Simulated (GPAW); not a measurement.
# CoO (Fm-3m) in GPAW: single point with LDA

Aim: the single point of CoO with LDA.

Program: GPAW 26.7.0. These are calculated values, not measurements. Logs are shortened: lines on timing, memory, paths and dates and some standing lists are left out, and cuts for length are marked. The log counts tension as positive stress, the text compression.

**1. The structure**

Symmetry: Fm-3m, No. 225, cubic system. Conventional cell: a = 4.263 Å, b = 4.263 Å, c = 4.263 Å, α = 90.00°, β = 90.00°, γ = 90.00°. Around Co (site symmetry m-3m) lie 6 O at 2.13 Å. O (site symmetry m-3m) has 6 Co at 2.13 Å as nearest neighbours.

**2. Single point, LDA, collinear spin, ferromagnetic start**

Input file run.py:

```python
from ase.dft.bandgap import bandgap
from ase.io import read, write
from ase.units import GPa
from gpaw import GPAW, PW

atoms = read('CoO.xyz')
atoms.set_initial_magnetic_moments([3.0, 0.0])

calc = GPAW(mode=PW(550),
            xc='LDA',
            kpts={'size': (9, 9, 9), 'gamma': True},
            occupations={'name': 'fermi-dirac', 'width': 0.05},
            nbands=17,
            maxiter=120,
            txt='gpaw.txt')
atoms.calc = calc
energy = atoms.get_potential_energy()
forces = atoms.get_forces()
stress = atoms.get_stress()
calc.write('gs.gpw')
write('result.traj', atoms)
print(f'Energy: {energy:.6f} eV')
print('Forces (eV/A):')
print(forces.round(4))
print('Stress (GPa):', (stress / GPa).round(3))
print('Moments:', calc.get_magnetic_moments().round(3))
print('Fermi level:', round(calc.get_fermi_level(), 4), 'eV')
print(f'Gap: {bandgap(calc)[0]:.4f} eV, direct: {bandgap(calc, direct=True)[0]:.4f} eV')
```

Input file CoO.xyz:

```xyz
2
Lattice="0.0000000000 2.1315016600 2.1315016600 2.1315016600 0.0000000000 2.1315016600 2.1315016600 2.1315016600 0.0000000000" Properties=species:S:1:pos:R:3 pbc="T T T"
Co     0.0000000000      0.0000000000      0.0000000000
O      2.1315016600      2.1315016600      2.1315016600
```

Potentials or basis: the program's PAW data sets (release 1.2.1) made for this functional, pw.

The run is started by

```console
OMP_NUM_THREADS=1 python run.py
```

gpaw.txt:

```text
__  _  _
 | _ |_)|_||  |
 |__||  | ||/\| - 26.7.0

Input parameters:
  mode=PW(ecut=550.0),
  kpts=MonkhorstPack(size=(9, 9, 9), gamma=True),
  maxiter=120,
  nbands=17,
  occupations=Occupations(name='fermi-dirac', width=0.05),
  xc=XC(name='LDA')

Diagonalizing LCAO Hamiltonian
Converting LCAO to pw mode

              O

       Co

Atoms  # Å, Bohr magnetons
|   | symbol |        x |        y |        z |    initial magnetic moments |
|---|--------|----------|----------|----------|-----------------------------|
| 0 |     Co | 0.000000 | 0.000000 | 0.000000 | ( 0.0000,  0.0000,  3.0000) |
| 1 |      O | 2.131502 | 2.131502 | 2.131502 | ( 0.0000,  0.0000,  0.0000) |

Unit cell  # Å
| periodic |        x |        y |        z |  lengths |    angles |
|----------|----------|----------|----------|----------|-----------|
|      yes | 0.000000 | 2.131502 | 2.131502 | 3.014399 | 60.000000 |
|      yes | 2.131502 | 0.000000 | 2.131502 | 3.014399 | 60.000000 |
|      yes | 2.131502 | 2.131502 | 0.000000 | 3.014399 | 60.000000 |

Number of symmetries: 48
Symmetry operations  # r_c * U_cc + t_c -> r_c
|    | kind |            matrix            |
|----|------|------------------------------|
|  0 |  σ   |  1, 0, 0,  1, 0,-1,  1,-1, 0 |
|  1 |  C2  |  1, 0, 0,  1,-1, 0,  1, 0,-1 |
|  2 |  E   |  1, 0, 0,  0, 1, 0,  0, 0, 1 |
|  3 |  σ   |  1, 0, 0,  0, 0, 1,  0, 1, 0 |
|  4 |  C4  |  1, 0,-1,  1, 0, 0,  1,-1, 0 |
|  5 |  S6  |  1, 0,-1,  1,-1, 0,  1, 0, 0 |
|  6 |  σ   |  1, 0,-1,  0, 1,-1,  0, 0,-1 |
|  7 |  C3  |  1, 0,-1,  0, 0,-1,  0, 1,-1 |
|  8 |  S6  |  1,-1, 0,  1, 0, 0,  1, 0,-1 |
|  9 |  C4  |  1,-1, 0,  1, 0,-1,  1, 0, 0 |
| 10 |  C3  |  1,-1, 0,  0,-1, 1,  0,-1, 0 |
| 11 |  σ   |  1,-1, 0,  0,-1, 0,  0,-1, 1 |
| 12 |  σ   |  0, 1, 0,  1, 0, 0,  0, 0, 1 |
| 13 |  C4  |  0, 1, 0,  0, 1,-1, -1, 1, 0 |
| 14 |  C3  |  0, 1, 0,  0, 0, 1,  1, 0, 0 |
| 15 |  S6  |  0, 1, 0, -1, 1, 0,  0, 1,-1 |
| 16 |  C2  |  0, 1,-1,  1, 0,-1,  0, 0,-1 |
| 17 |  σ   |  0, 1,-1,  0, 1, 0, -1, 1, 0 |
| 18 |  S4  |  0, 1,-1,  0, 0,-1,  1, 0,-1 |
| 19 |  C4  |  0, 1,-1, -1, 1, 0,  0, 1, 0 |
| 20 |  C3  |  0, 0, 1,  1, 0, 0,  0, 1, 0 |
| 21 |  σ   |  0, 0, 1,  0, 1, 0,  1, 0, 0 |
| 22 |  S6  |  0, 0, 1,  0,-1, 1, -1, 0, 1 |
| 23 |  C4  |  0, 0, 1, -1, 0, 1,  0,-1, 1 |
| 24 |  S4  |  0, 0,-1,  1, 0,-1,  0, 1,-1 |
| 25 |  C3  |  0, 0,-1,  0, 1,-1,  1, 0,-1 |
| 26 |  C2  |  0, 0,-1,  0,-1, 0, -1, 0, 0 |
| 27 |  S6  |  0, 0,-1, -1, 0, 0,  0,-1, 0 |
| 28 |  S4  |  0,-1, 1,  1,-1, 0,  0,-1, 0 |
| 29 |  C4  |  0,-1, 1,  0, 0, 1, -1, 0, 1 |
| 30 |  C2  |  0,-1, 1,  0,-1, 0,  1,-1, 0 |
| 31 |  σ   |  0,-1, 1, -1, 0, 1,  0, 0, 1 |
| 32 |  C3  |  0,-1, 0,  1,-1, 0,  0,-1, 1 |
| 33 |  S6  |  0,-1, 0,  0, 0,-1, -1, 0, 0 |
| 34 |  S4  |  0,-1, 0,  0,-1, 1,  1,-1, 0 |
| 35 |  C2  |  0,-1, 0, -1, 0, 0,  0, 0,-1 |
| 36 |  C2  | -1, 1, 0,  0, 1, 0,  0, 1,-1 |
| 37 |  S6  | -1, 1, 0,  0, 1,-1,  0, 1, 0 |
| 38 |  S4  | -1, 1, 0, -1, 0, 1, -1, 0, 0 |
| 39 |  C3  | -1, 1, 0, -1, 0, 0, -1, 0, 1 |
| 40 |  S6  | -1, 0, 1,  0, 0, 1,  0,-1, 1 |
| 41 |  C2  | -1, 0, 1,  0,-1, 1,  0, 0, 1 |
| 42 |  C3  | -1, 0, 1, -1, 1, 0, -1, 0, 0 |
| 43 |  S4  | -1, 0, 1, -1, 0, 0, -1, 1, 0 |
| 44 |  C2  | -1, 0, 0,  0, 0,-1,  0,-1, 0 |
| 45 |  i   | -1, 0, 0,  0,-1, 0,  0, 0,-1 |
| 46 |  σ   | -1, 0, 0, -1, 1, 0, -1, 0, 1 |
[... 84 lines left out ...]
    cutoffs:
      filter: 1.17  # [Å]
      core: 0.83  # [Å]
    projectors
    | kind |    occ | energy [eV] | rcut [Å] |
    |------|--------|-------------|----------|
    |   2s |  2.000 |     -23.752 |    0.688 |
    |   2p |  4.000 |      -9.195 |    0.598 |
    |    s |        |       3.459 |    0.688 |
    |    p |        |      18.016 |    0.598 |
    |    d |        |       0.000 |    0.619 |

    Using partial waves for O as LCAO basis

Reference energy: -39866.174772  # eV

eigensolver:
  PPCG
  Converge bands: occupied
  niter=2

density mixing:
  MSR1-Mixer
  Pratt-step length: 0.05
  Maximum mixing coefficient: 0.75
  Old densities: 10
  SVD Regularization: 0.005
  Good broyden scale: 1.0
  Trust region scale: 1.0
  Backstep threshold: 4.0
  History deletion threshold: 6.0
  Fourier metric: weight=20.0, sigma=0.015

occupation numbers:
  Fermi-Dirac:
    width: 0.0500  # eV

poisson solver:
  ecut: 4400.0  # eV

xc functional:
  name: None

convergence criteria:
- Maximum [total energy] change in last 3 cyles: 0.0005 eV / valence electron
- Maximum integral of absolute [dens]ity change: 0.0001 electrons / valence electron
- Maximum integral of absolute [eigenst]ate change: 4e-08 eV^2 / valence electron
maximum number of iterations: 120

SCF iterations
|iter     | |      energy | eigst |  dens |  magmom |
|---------|-|-------------|-------|-------|---------|
|iter:   1| |  -16.450974 | -0.05 |       |  +3.0020|
|iter:   2| |  -16.261789 | -2.02 | -0.92 |  +3.0019|
|iter:   3| |  -15.900975 | -2.21 | -0.96 |  +3.0009|
|iter:   4| |  -15.929378 | -2.79 | -1.26 |  +2.9133|
|iter:   5| |  -15.934259 | -3.02 | -1.56 |  +2.9036|
|iter:   6| |  -15.937407 | -3.60 | -1.65 |  +2.8368|
|iter:   7| |  -15.937624c| -5.44 | -2.51 |  +2.8330|
|iter:   8| |  -15.937646c| -5.88 | -3.08 |  +2.8349|
|iter:   9| |  -15.937660c| -6.07 | -3.30 |  +2.8412|
|iter:  10| |  -15.937662c| -7.95c| -4.06c|  +2.8421|

Converged in 10 steps
Energy contributions relative to reference atoms: (reference = -39866.174772)

Energy contributions:
  Kinetic:          19.954545
  Coulomb:         -17.325718
  Zero:              0.059141
  External:          0.000000
  Xc:              -18.608960
  Entropy:          -0.033342
  Spinorbit:         0.000000
  ----------------------------
  Free energy:     -15.954333
  Extrapolated:    -15.937662

dipole moment: (-11.426555, -11.426555, -11.426555)  # |e|*Ang

Total magnetic moment: (0.000000, 0.000000, 2.842120)

Local magnetic moments
|        x |        y |        z |
|----------|----------|----------|
| 0.000000 | 0.000000 | 2.427709 |  # Co   0
| 0.000000 | 0.000000 | 0.238704 |  # O    1

Fermi level: 8.411
Eigenvalues  # (at kpt = [0.000, 0.000, 0.000])
| band index |      eig [eV] | occ [0-1] |      eig [eV] | occ [0-1] |
|------------|---------------|-----------|---------------|-----------|
|          0 |       -11.788 |     1.000 |       -11.265 |     1.000 |
|          1 |         5.034 |     1.000 |         5.619 |     1.000 |
|          2 |         5.034 |     1.000 |         5.619 |     1.000 |
|          3 |         5.034 |     1.000 |         5.619 |     1.000 |
|          4 |         5.318 |     1.000 |         7.306 |     1.000 |
|          5 |         5.318 |     1.000 |         7.306 |     1.000 |
[... 9 lines left out ...]
|         15 |        29.327 |     0.000 |        30.207 |     0.000 |
|         16 |        29.327 |     0.000 |        30.207 |     0.000 |

No gap
No difference between direct/indirect transitions

Forces  # eV/Ang
|       x |       y |       z |
|---------|---------|---------|
| 0.00000 | 0.00000 | 0.00000 |  # Co   0
| 0.00000 | 0.00000 | 0.00000 |  # O    1

Stress tensor  # eV/Ang^3
|         x |         y |        z |
|-----------|-----------|----------|
|  0.190540 | -0.000000 | 0.000000 |
| -0.000000 |  0.190540 | 0.000000 |
|  0.000000 |  0.000000 | 0.190540 |

# Writing to gs.gpw (mode='')
```

stdout:

```text
Energy: -15.937662 eV
Forces (eV/A):
[[0. 0. 0.]
 [0. 0. 0.]]
Stress (GPa): [30.528 30.528 30.528  0.     0.    -0.   ]
Moments: [2.428 0.239]
Fermi level: 8.4112 eV
Gap: 0.0000 eV, direct: 0.0000 eV
```

Wall time 17 s (1 thread of Arm Neoverse V2, shared host); peak memory 0.17 GiB.

The run converged, but some of its settings lie outside the range that counts as converged, so its numbers aren't taken as properties of the crystal.

What came out:

| Quantity | Value |
| --- | --- |
| Free energy | -15.9543 eV |
| Pressure | -30.5 GPa |
| Band gap on the k mesh | none (metal or under the smearing width) |
| Net moment | 2.84 μB per cell |
| Site moments | Co +2.43; O +0.24 μB |

Caveat: the cutoff is short for stress and forces, so pressures can be off by a GPa or more; the pressure on the cell as given is tens of GPa; a cell with one magnetic atom can't hold antiferromagnetic order, which such compounds often take; semilocal functionals often make such compounds metallic where correlation or magnetic order opens a gap, which also shifts bond lengths.
